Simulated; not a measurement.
# BClH₅NOSi: one molecule under many settings, part 2 of 2

Gaussian basis; the settings change from run to run. Earlier steps stand in the parts before.

## Step 9: CAM-B3LYP/ANO-RCC-VTZP

Set apart from the defaults: charge +1, multiplicity 2, atoms shaken by 0.03 Å.

File in.yaml:

```yaml
crystal:
  periodic: [false, false, false]
  atoms:
    - {symbol: N, position_ang: [-0.789098, 1.319388, 0.812291]}
    - {symbol: B, position_ang: [-0.776459, -0.044847, 0.938583]}
    - {symbol: Cl, position_ang: [-1.828872, -0.830054, 2.186254]}
    - {symbol: O, position_ang: [0.011741, -0.925852, 0.163874]}
    - {symbol: Si, position_ang: [0.955282, -0.844482, -1.094603]}
    - {symbol: H, position_ang: [-0.196524, 1.767718, 0.121490]}
    - {symbol: H, position_ang: [-1.302574, 1.906680, 1.418886]}
    - {symbol: H, position_ang: [0.519505, -1.566215, -2.261622]}
    - {symbol: H, position_ang: [2.298981, -1.445478, -0.708439]}
    - {symbol: H, position_ang: [1.241756, 0.618475, -1.538846]}
basis:
  gaussian: {orbitals: ANO-RCC-VTZP}
total_charge: 1
magnetization: {spin_polarized: true, initial_magnetization: 1}
hamiltonian: {xc: {name: CAM-B3LYP}}
output: {forces: true}
```

Launch:

```sh
dft run in.yaml --threads 4 --pin off --events-out ev --progress --plain --max-ram 10444MiB
```

The program printed:

```text
Functional definition: CAM-B3LYP
  name "CAM-B3LYP"
  cite "Yanai, Tew & Handy, Chem. Phys. Lett. 393, 51 (2004) doi:10.1016/j.cplett.2004.06.011"
  cite "Iikura, Tsuneda, Yanai & Hirao, J. Chem. Phys. 115, 3540 (2001) doi:10.1063/1.1383587"
  cite "Becke, Phys. Rev. A 38, 3098 (1988) doi:10.1103/PhysRevA.38.3098"
  cite "Lee, Yang & Parr, Phys. Rev. B 37, 785 (1988) doi:10.1103/PhysRevB.37.785"
  cite "Vosko, Wilk & Nusair, Can. J. Phys. 58, 1200 (1980) doi:10.1139/p80-159"
  parameter alpha = 0.19
  parameter beta = 0.46
  parameter omega = 0.33/bohr
  parameter ac = 0.81
  # Exact exchange under (alpha + beta erf(omega r))/r, Becke's under what is left of 1/r.
  exchange = (1 - alpha - beta)*b88_x + beta*b88_x_sr(omega) + alpha*exact_x + beta*exact_x_lr(omega)
  correlation = (1 - ac)*vwn5_c + ac*lyp_c
1709 factors; their error is unknown
459 factors; integrals over basis functions are off by at most 1.5e-5 eV
mean field evaluation 1: about -24732.2821 eV, gradient 6.6e1 eV
mean field evaluation 2: about -24711.6097 eV, gradient 9.5e1 eV
mean field evaluation 4: about -24747.5866 eV, gradient 8.8e0 eV
mean field evaluation 8: about -24748.1118 eV, gradient 1.8e0 eV
mean field evaluation 16: about -24748.2516 eV, gradient 9.4e-2 eV
mean field evaluation 32: about -24748.3397 eV, gradient 9.5e-4 eV
mean field evaluation 64: about -24748.1506 eV, gradient 7.2e-1 eV
mean field -24748.33967426 eV, -909.4847080021 hartree, gradient 1.5e-5 eV, S^2 0.765588; 6 other end points of the search recorded, 0 dependent functions left out
the calculation of the forces begins
reference -24748.33982622 eV, -909.4847135863 hartree; 28, 27 occupied and 200, 201 virtual orbitals, 1709 factors
Total energy: -24748.33982622 eV, -909.4847135863 hartree
Relativity: scalar
Atom 0 at    -0.789098     1.319388     0.812291 Å, force     0.972841     1.007701    -0.989641 eV/Å
Atom 1 at    -0.776459    -0.044847     0.938583 Å, force     0.299685    -5.382732     0.316070 eV/Å
Atom 2 at    -1.828872    -0.830054     2.186254 Å, force     0.708897     0.939967    -0.899575 eV/Å
Atom 3 at     0.011741    -0.925852     0.163874 Å, force    -3.323544     2.144619     3.318003 eV/Å
Atom 4 at     0.955282    -0.844482    -1.094603 Å, force     3.736491     1.352136    -2.637682 eV/Å
Atom 5 at    -0.196524     1.767718     0.121490 Å, force    -0.026858     0.372077    -0.118732 eV/Å
Atom 6 at    -1.302574     1.906680     1.418886 Å, force    -0.727935     0.900275     0.721315 eV/Å
Atom 7 at     0.519505    -1.566215    -2.261622 Å, force    -0.621049    -0.547197    -0.361335 eV/Å
Atom 8 at     2.298981    -1.445478    -0.708439 Å, force    -0.542635     0.147361     0.063219 eV/Å
Atom 9 at     1.241756     0.618475    -1.538846 Å, force    -0.475895    -0.934209     0.588359 eV/Å
Dipole moment:     0.072271     0.977011    -0.193590 e Å
```

Wall time 47 s (4 threads of Arm Neoverse V1, shared host); peak memory 1.7 GiB.

Largest force 5.400 eV/Å, ⟨S²⟩ 0.766.

## Step 10: BLYP/6-31G*

This run has D4 dispersion, the search for lower states set to full.

File in.yaml:

```yaml
crystal:
  periodic: [false, false, false]
  atoms:
    - {symbol: N, position_ang: [-0.769157, 1.297214, 0.802129]}
    - {symbol: B, position_ang: [-0.775170, -0.094696, 0.921828]}
    - {symbol: Cl, position_ang: [-1.798588, -0.829447, 2.177963]}
    - {symbol: O, position_ang: [-0.047055, -0.929544, 0.138370]}
    - {symbol: Si, position_ang: [1.014336, -0.816446, -1.107875]}
    - {symbol: H, position_ang: [-0.219195, 1.786769, 0.118079]}
    - {symbol: H, position_ang: [-1.321140, 1.885534, 1.399007]}
    - {symbol: H, position_ang: [0.468210, -1.556940, -2.269341]}
    - {symbol: H, position_ang: [2.309108, -1.403001, -0.689060]}
    - {symbol: H, position_ang: [1.221751, 0.609559, -1.488099]}
basis:
  gaussian: {orbitals: "6-31G*"}
hamiltonian: {xc: {name: BLYP}, dispersion: d4}
scf: {lower_state_search: full}
output: {forces: true}
```

Same command.

The program printed:

```text
Functional definition: BLYP
  name "BLYP"
  cite "Becke, Phys. Rev. A 38, 3098 (1988) doi:10.1103/PhysRevA.38.3098"
  cite "Lee, Yang & Parr, Phys. Rev. B 37, 785 (1988) doi:10.1103/PhysRevB.37.785"
  parameter beta = 0.0042
  parameter a = 0.04918
  parameter b = 0.132
  parameter c = 0.2533
  parameter d = 0.349
  exchange = b88_x(beta = beta)
  correlation = lyp_c(a = a, b = b, c = c, d = d)
1113 factors; their error is unknown
mean field evaluation 1: about -24685.6617 eV, gradient 7.8e1 eV
mean field evaluation 2: about -24650.4278 eV, gradient 1.5e2 eV
mean field evaluation 4: about -24696.4473 eV, gradient 1.4e1 eV
mean field evaluation 8: about -24696.8374 eV, gradient 1.8e-1 eV
mean field evaluation 16: about -24696.7658 eV, gradient 1.0e-4 eV
mean field -24696.76584266 eV, -907.5894046488 hartree, gradient 1.8e-5 eV, S^2 0.000000; 0 other end points of the search recorded, 0 dependent functions left out
the calculation of the forces begins
reference -24696.76618989 eV, -907.5894174091 hartree; 28, 28 occupied and 65, 65 virtual orbitals, 1113 factors
Total energy: -24697.26012612 eV, -907.6075692306 hartree
Atom 0 at    -0.769157     1.297214     0.802129 Å, force    -0.004122     0.008728     0.005204 eV/Å
Atom 1 at    -0.775170    -0.094696     0.921828 Å, force    -0.028725     0.061381     0.029962 eV/Å
Atom 2 at    -1.798588    -0.829447     2.177963 Å, force    -0.400627    -0.287784     0.491431 eV/Å
Atom 3 at    -0.047055    -0.929544     0.138370 Å, force    -0.205699    -0.521923     0.279657 eV/Å
Atom 4 at     1.014336    -0.816446    -1.107875 Å, force     0.407185     0.021260    -0.475660 eV/Å
Atom 5 at    -0.219195     1.786769     0.118079 Å, force     0.306333     0.316064    -0.384866 eV/Å
Atom 6 at    -1.321140     1.885534     1.399007 Å, force    -0.307992     0.374330     0.329212 eV/Å
Atom 7 at     0.468210    -1.556940    -2.269341 Å, force    -0.032926    -0.093778    -0.187465 eV/Å
Atom 8 at     2.309108    -1.403001    -0.689060 Å, force     0.198445    -0.074486     0.010989 eV/Å
Atom 9 at     1.221751     0.609559    -1.488099 Å, force     0.068128     0.196209    -0.098463 eV/Å
Dipole moment:     0.252204     0.525806    -0.337677 e Å
```

Wall time 1.1 s (4 threads of Arm Neoverse V1, shared host).

Largest force 0.696 eV/Å, dipole 3.24 D.

## Step 11: All runs side by side

```csv
level,charge,multiplicity,geometry,functions,energy (eV),time
CCSD/cc-pVTZ,0,1,relaxed,228,-24667.877,43 s
revPBE0/def2-TZVPD,1,2,relaxed,248,-24686.948,4.1 s
PBE0-DH/cc-pVDZ,-1,2,relaxed,103,-24683.671,4 s
revPBE/6-31G,1,2,shaken,63,-24679.346,3.1 s
HSE06/aug-pcseg-2,0,1,relaxed,353,-24689.726,7.5 s
BLYP/cc-pVTZ-DK,1,2,relaxed,228,-24748.962,24 s
B2PLYP/def2-TZVPD,0,1,relaxed,248,-24692.358,18 s
CAM-B3LYP/ANO-RCC-VTZP,1,2,shaken,228,-24748.340,47 s
BLYP/6-31G*,0,1,relaxed,93,-24697.260,1.1 s
```

## Step 12: Results

What follows sums up all 2 parts.

| quantity | value |
| --- | --- |
| runs | 9 |
| quickest | BLYP/6-31G*, 1.1 s |
| slowest | CAM-B3LYP/ANO-RCC-VTZP, 47 s |
| spread of total energies, same state and geometry | 29.4 eV |
| dipole, same state and geometry | 2.87 to 3.24 D |

What this shows: Run time spans a factor of 43, from BLYP/6-31G* to CAM-B3LYP/ANO-RCC-VTZP. The jobs differ in tasks and options as well as level. Total energies at one charge and spin differ by 29 eV between levels, so only differences within one level mean anything. At the PBE0-D4/def2-TZVP geometry and in the same state, runs without warnings or point charges leave forces up to 0.70 eV/Å (BLYP/6-31G*).
